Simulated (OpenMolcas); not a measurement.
# Re⁴⁺ among point charges: CASSCF and CASPT2 levels and susceptibility

Aim: the splitting of the states of Re⁴⁺ in the field of 4 point charges, its lowest levels with spin-orbit coupling and its magnetic susceptibility.

The numbers are computed with OpenMolcas 26.06 (state-averaged CASSCF and CASPT2, spin-orbit coupling by RASSI with atomic mean-field integrals), except any that are marked as measured or tabulated.

### 1 Starting point

```
Species                           : Re⁴⁺ (rhenium, Z = 75, 71 electrons)
Basis                             : ANO-RCC-VDZP [7s6p4d2f1g], 68 functions
Scalar Hamiltonian                : DKH2, point nucleus
Inactive shells                   : 1s 2s 2p 3s 3p 3d 4s 4p 4d 4f 5s 5p
Active space                      : 3 electrons in 5 orbitals (5d)
Some configurations of this space : 5d3
Orbitals                          : optimised for each spin and parity, averaged over all roots
```

The outer shells:

5d3
```
5d [↑ ][↑ ][↑ ][  ][  ]
```

The ion sits among 4 point charges of -2 e arranged as a tetrahedron (Td), 2.07 Å from the ion.

Each step is its own input file, run in one work folder so that later steps find the files of earlier ones. Labels, J, g values, rates, χT and fits are worked out afterwards by a script from the matrices that RASSI stores.

### 2 Basis and integrals

a.inp

```
&GATEWAY
Coord
1

Re 0.0 0.0 0.0
Basis=ANO-RCC-VDZP
Group=NoSym
NoMove
AngMom=0.0 0.0 0.0
AMFI
XField
4 Angstrom 0
1.195115 1.195115 1.195115 -2.000000
1.195115 -1.195115 -1.195115 -2.000000
-1.195115 1.195115 -1.195115 -2.000000
-1.195115 -1.195115 1.195115 -2.000000
&SEWARD
```

Started as:

```
$ OMP_NUM_THREADS=1 MOLCAS_MEM=1689 MOLCAS_PROJECT=a pymolcas a.inp > a.log
```

The log of the run:

```text
Basis set label: RE.ANO-RCC...7S6P4D2F1G.

      Electronic valence basis set:
      ------------------
      Associated Effective Charge  75.000000 au
      Associated Actual Charge     75.000000 au
      Nuclear Model: Point charge

      Shell  nPrim  nBasis  Cartesian Spherical Contaminant
         s      24       7        X
         p      21       6        X
         d      15       4                 X
         f      11       2                 X
         g       4       1                 X
                  Relativistic Douglas-Kroll-Hess integrals:
                    - DKH order of Hamiltonian: 2
                    - DKH order of Properties : 0
                  Atomic mean-field integrals
```

### 3 CASSCF: quartets, 10 roots

a.inp

```
&RASSCF
FileOrb=start.orb
Symmetry=1
Spin=4
nActEl=3 0 0
Inactive=34
Ras2=5
CIRoot=10 10 1
SDav=10
CIMx=300
Iter=120 100
PrWF=0.3
OrbListing=Nothing
MaxOrb=0
>>> COPY $Project.JobIph JOB001
```

Started as:

```
$ OMP_NUM_THREADS=1 MOLCAS_MEM=1689 MOLCAS_PROJECT=a pymolcas a.inp > a.log
```

start.orb holds the contracted functions of the basis, ordered by shell, or the orbitals of the step before.

The log of the run (excerpt; [...] marks lines left out):

```text
[...]
      Number of active orbitals                  5
[...]
      Spin quantum number                      1.5
[...]
      Active orbitals                            5
[...]
      Number of CSFs                            10
      Number of root(s) required                10
[...]
      Convergence after  9 iterations
[...]
      Natural orbitals and occupation numbers for root  1
      sym 1:   0.900509   0.099491   1.000000   0.099491   0.900509
      Natural orbitals and occupation numbers for root  2
      sym 1:   0.112897   0.112897   1.000000   0.887103   0.887103
      Natural orbitals and occupation numbers for root  3
      sym 1:   1.000000   0.095107   0.904893   0.095107   0.904893
::    RASSCF root number  1 Total energy: -16681.54894965
::    RASSCF root number  2 Total energy: -16681.54894965
::    RASSCF root number  3 Total energy: -16681.54894965
[...]
::    RASSCF root number  7 Total energy: -16681.51557072
::    RASSCF root number  8 Total energy: -16681.48119373
::    RASSCF root number  9 Total energy: -16681.48119373
::    RASSCF root number 10 Total energy: -16681.48119373
```

### 4 Reference wave functions, doublets, 40 roots

a.inp

```
&RASSCF
FileOrb=start.orb
Symmetry=1
Spin=2
nActEl=3 0 0
Inactive=34
Ras2=5
CIRoot=40 40 1
SDav=40
CIMx=300
Iter=120 100
PrWF=0.3
OrbListing=Nothing
MaxOrb=0
>>> COPY $Project.JobIph JOB002
```

Started as:

```
$ OMP_NUM_THREADS=1 MOLCAS_MEM=1689 MOLCAS_PROJECT=a pymolcas a.inp > a.log
```

The log of the run (excerpt; [...] marks lines left out):

```text
[...]
      Number of active orbitals                  5
[...]
      Spin quantum number                      0.5
[...]
      Active orbitals                            5
[...]
      Number of CSFs                            40
      Number of root(s) required                40
[...]
      Convergence after  7 iterations
[...]
      Natural orbitals and occupation numbers for root  1
      sym 1:   0.972275   0.054870   1.787452   0.102920   0.082482
      Natural orbitals and occupation numbers for root  2
      sym 1:   1.787452   0.105311   0.972275   0.057261   0.077700
      Natural orbitals and occupation numbers for root  3
      sym 1:   0.908664   0.106100   0.965225   0.812716   0.207295
::    RASSCF root number  1 Total energy: -16681.49686559
::    RASSCF root number  2 Total energy: -16681.49686559
::    RASSCF root number  3 Total energy: -16681.48398191
[...]
::    RASSCF root number 27 Total energy: -16681.44233180
::    RASSCF root number 28 Total energy: -16681.44233180
::    RASSCF root number 29 Total energy: -16681.40449790
::    RASSCF root number 30 Total energy: -16681.40449790
```

### 5 State interaction with spin-orbit coupling

a.inp

```
&RASSI
NrOfJobIphs=2 10 40
1 2 3 4 5 6 7 8 9 10
1 2 3 4 5 6 7 8 9 10 11 12 13 14 15 16 17 18 19 20 21 22 23 24 25 26 27
28 29 30 31 32 33 34 35 36 37 38 39 40
IphNames
JOB001
JOB002
EJob
SpinOrbit
DIPRint=1.0
SOCoupling=1000.0
Subsets=2
Property=9
'ANGMOM' 1 'ANGMOM' 2 'ANGMOM' 3 'MLTPL  1' 1 'MLTPL  1' 2 'MLTPL  1' 3
'AMFI' 1 'AMFI' 2 'AMFI' 3
SOProperty=3
'ANGMOM' 1 'ANGMOM' 2 'ANGMOM' 3
```

The log of the run:

```text
SPIN-FREE ENERGIES:
  (Shifted by EMIN (a.u.) =     -16681.5489496490)

 SF State       Relative EMIN(au)   Rel lowest level(eV)    D:o, cm**(-1)      L_eff

     1             0.0000000000        0.0000000000              0.0000         3.0
     2             0.0000000000        0.0000000000              0.0000         3.0
     3             0.0000000000        0.0000000000              0.0000         3.0
     4             0.0154248855        0.4197325170           3385.3711         3.0
     5             0.0154248855        0.4197325170           3385.3711         3.0
     6             0.0154248855        0.4197325170           3385.3711         3.0
     7             0.0333789286        0.9082869193           7325.8281         3.0
    11             0.0520840575        1.4172794052          11431.1293         4.0
    12             0.0520840575        1.4172794052          11431.1293         4.0
    13             0.0649677390        1.7678622407          14258.7706         4.3
    14             0.0649677390        1.7678622407          14258.7706         4.3
    15             0.0649677390        1.7678622407          14258.7706         4.3
    16             0.0651194695        1.7719910379          14292.0716         3.9
    17             0.0651194695        1.7719910379          14292.0716         3.9
    18             0.0651194695        1.7719910379          14292.0716         3.9
    10             0.0677559217        1.8437325559          14870.7059         1.0
     8             0.0677559217        1.8437325559          14870.7059         1.0
     9             0.0677559217        1.8437325559          14870.7059         1.0
    19             0.0749104541        2.0384173002          16440.9443         3.9
    20             0.0819566435        2.2301538811          17987.4041         2.8
    21             0.0819566435        2.2301538811          17987.4041         2.8
    22             0.0819566435        2.2301538811          17987.4041         2.8
    23             0.0888958909        2.4189804240          19510.3929         4.4
    24             0.0888958909        2.4189804240          19510.3929         4.4
    25             0.0888958909        2.4189804240          19510.3929         4.4
    26             0.0909592049        2.4751260562          19963.2380         4.6
    27             0.0909592049        2.4751260562          19963.2380         4.6
    28             0.0909592049        2.4751260562          19963.2380         4.6
    29             0.0958878792        2.6092421165          21044.9569         4.3
    30             0.0958878792        2.6092421165          21044.9569         4.3
    31             0.1042615643        2.8371016963          22882.7684         4.1
    32             0.1042615643        2.8371016963          22882.7684         4.1
    33             0.1042615643        2.8371016963          22882.7684         4.1
    34             0.1059420434        2.8828298632          23251.5909         3.0
    35             0.1059420434        2.8828298632          23251.5909         3.0
    36             0.1059420434        2.8828298632          23251.5909         3.0
    37             0.1066178500        2.9012194963          23399.9133         3.0
    38             0.1066178500        2.9012194963          23399.9133         3.0
    39             0.1444517518        3.9307324119          31703.4950         3.0
    40             0.1444517518        3.9307324119          31703.4950         3.0
Eigenvalues of complex Hamiltonian:
   -----------------------------------
  (Shifted by EMIN (a.u.) =     -16681.5489496490)

 SO State       Relative EMIN(au)   Rel lowest level(eV)    D:o, cm**(-1)     J-value

     1            -0.0419050252        0.0000000001              0.0000         1.1
     2            -0.0419050252        0.0000000001              0.0000         1.2
     3            -0.0419050252        0.0000000000              0.0000         1.4
     4            -0.0419050252        0.0000000000              0.0000         1.4
     5            -0.0218921314        0.5445785834           4392.3225         2.0
     6            -0.0218921314        0.5445785834           4392.3225         2.0
     7            -0.0141367876        0.7556122390           6094.4237         2.3
     8            -0.0141367876        0.7556122390           6094.4237         2.3
     9            -0.0141367876        0.7556122390           6094.4237         1.8
    10            -0.0141367876        0.7556122390           6094.4237         1.8
    11             0.0037390671        1.2420390266          10017.7203         2.8
    12             0.0037390671        1.2420390264          10017.7203         2.8
    13             0.0037390671        1.2420390264          10017.7203         2.8
    14             0.0037390671        1.2420390266          10017.7203         2.8
    15             0.0047680254        1.2700384089          10243.5506         2.9
    16             0.0047680254        1.2700384089          10243.5506         2.9
    17             0.0053082801        1.2847394871          10362.1228         2.7
    18             0.0053082801        1.2847394871          10362.1228         2.7
    19             0.0156309832        1.5656345469          12627.6942         3.4
    20             0.0156309832        1.5656345469          12627.6942         3.4
    21             0.0170010276        1.6029153547          12928.3842         3.7
    22             0.0170010276        1.6029153547          12928.3842         3.7
    23             0.0170010276        1.6029153547          12928.3842         2.7
    24             0.0170010276        1.6029153547          12928.3842         2.7
    25             0.0279513190        1.9008879633          15331.6954         3.2
    26             0.0279513190        1.9008879634          15331.6954         3.2
    27             0.0279513190        1.9008879634          15331.6954         3.2
    28             0.0279513190        1.9008879633          15331.6954         3.2
    29             0.0318605552        2.0072636998          16189.6736         2.1
    30             0.0318605552        2.0072636999          16189.6736         2.3
    31             0.0318605552        2.0072636999          16189.6736         2.3
    32             0.0318605552        2.0072636998          16189.6736         2.1
    33             0.0383260662        2.1831992188          17608.6892         1.0
    34             0.0383260662        2.1831992188          17608.6892         1.0
    35             0.0515607254        2.5433326397          20513.3612         3.2
    36             0.0515607254        2.5433326397          20513.3612         3.2
    37             0.0515607254        2.5433326398          20513.3612         2.7
    38             0.0515607254        2.5433326398          20513.3612         2.7
    39             0.0551895743        2.6420786497          21309.8014         2.7
    40             0.0551895743        2.6420786497          21309.8014         2.7
    41             0.0562629184        2.6712858312          21545.3732         3.2
Weights of the five most important spin-orbit-free states for each spin-orbit state.

 SO State  Total energy (au)           Spin-free states, spin, and weights
 -------------------------------------------------------------------------------------------------------
    1        -0.041905       3 1.5  0.2857    2 1.5  0.1785    1 1.5  0.1152    4 1.5  0.1111    6 1.5  0.0908
    2        -0.041905       3 1.5  0.2823    2 1.5  0.1740    1 1.5  0.1231    4 1.5  0.1114    6 1.5  0.0915
    3        -0.041905       1 1.5  0.2617    2 1.5  0.2120    5 1.5  0.1173    3 1.5  0.1058    6 1.5  0.0801
    4        -0.041905       1 1.5  0.2726    2 1.5  0.2080    5 1.5  0.1164    3 1.5  0.0988    6 1.5  0.0797
    5        -0.021892       2 1.5  0.2728    1 1.5  0.2728    3 1.5  0.2728    5 1.5  0.0487    4 1.5  0.0487
    6        -0.021892       3 1.5  0.2728    1 1.5  0.2728    2 1.5  0.2728    5 1.5  0.0487    6 1.5  0.0487
    7        -0.014137       6 1.5  0.2247    3 1.5  0.1866    4 1.5  0.1676    2 1.5  0.1229    1 1.5  0.1076
    8        -0.014137       6 1.5  0.2256    3 1.5  0.1698    4 1.5  0.1528    2 1.5  0.1437    1 1.5  0.1036
    9        -0.014137       5 1.5  0.2443    1 1.5  0.1765    2 1.5  0.1554    4 1.5  0.1265    7 1.5  0.0893
   10        -0.014137       5 1.5  0.2319    1 1.5  0.1684    4 1.5  0.1420    2 1.5  0.1341    3 1.5  0.1145
   11         0.003739       3 1.5  0.1893    1 1.5  0.1882    2 1.5  0.1758    7 1.5  0.1557    5 1.5  0.0684
   12         0.003739       1 1.5  0.1865    2 1.5  0.1838    3 1.5  0.1830    7 1.5  0.1557    4 1.5  0.0758
```

These steps took 11 s in all on 1 thread of Arm Neoverse V2, shared host.

Spin-free states, with their symmetry labels:

```csv
state,degeneracy,E (cm-1),free-ion L (%)
4T1,3,0,F (99)
4T2,3,3385,F (100)
4A2,1,7326,F (100)
2E,2,11431,G (58)
2T1,3,14259,G (71)
2T2,3,14292,G (87)
4T1,3,14871,P (99)
2A1,1,16441,G (100)
2T1,3,17987,P (66)
2T2,3,19510,H (71)
2T1,3,19963,H (77)
2E,2,21045,H (68)
2T1,3,22883,H (62)
2T2,3,23252,D (74)
2E,2,23400,D (61)
2T2,3,31703,F (97)
2T1,3,31972,F (95)
2A2,1,32379,F (100)
2T2,3,49381,D (97)
2E,2,49557,D (100)
```

With spin-orbit coupling:

```
E (cm-1)  Degeneracy  Label  2S+1               g
     0.0           4     Γ8     4                
    4392           2     Γ7     4  1.99 1.99 1.99
    6094           4     Γ8     4                
   10018           4     Γ8     4                
   10244           2     Γ6     4  0.61 0.61 0.61
   10362           2     Γ7     4  3.78 3.78 3.78
   12628           2     Γ6     4  2.37 2.37 2.37
   12928           4     Γ8     4                
   15332           4     Γ8     4                
   16190           4     Γ8     4                
   17609           2     Γ6     4  2.20 2.20 2.20
   20513           4     Γ8     2                
   21310           2     Γ7     2  2.65 2.65 2.65
   21545           2     Γ6     2  0.33 0.33 0.33
   22358           4     Γ8     2                
   23662           2     Γ6     2  1.28 1.28 1.28
   24405           2     Γ7     4  2.55 2.55 2.55
   24462           4     Γ8     4                
   24922           4     Γ8     2                
   28232           4     Γ8     2                
   28760           2     Γ6     2  1.15 1.15 1.15
   29773           4     Γ8     2                
   30375           2     Γ6     2  3.48 3.48 3.48
   30947           2     Γ7     2  3.60 3.60 3.60
```

Principal g values are given for doublets only; a zero marks a field direction without first-order Zeeman splitting.

Powder χT (cm³ K/mol): 0.09 at 2 K, 0.09 at 5 K, 0.09 at 10 K, 0.09 at 20 K, 0.09 at 50 K, 0.10 at 100 K, 0.10 at 150 K, 0.11 at 200 K, 0.11 at 250 K, 0.12 at 300 K.

A ligand-field fit to the states below 45000 cm-1 gives 10Dq = -4046 cm-1, B = 801 cm-1 and C = 3341 cm-1 (C/B = 4.17), with a deviation of 102 cm-1.

[end of part 1 of 2]
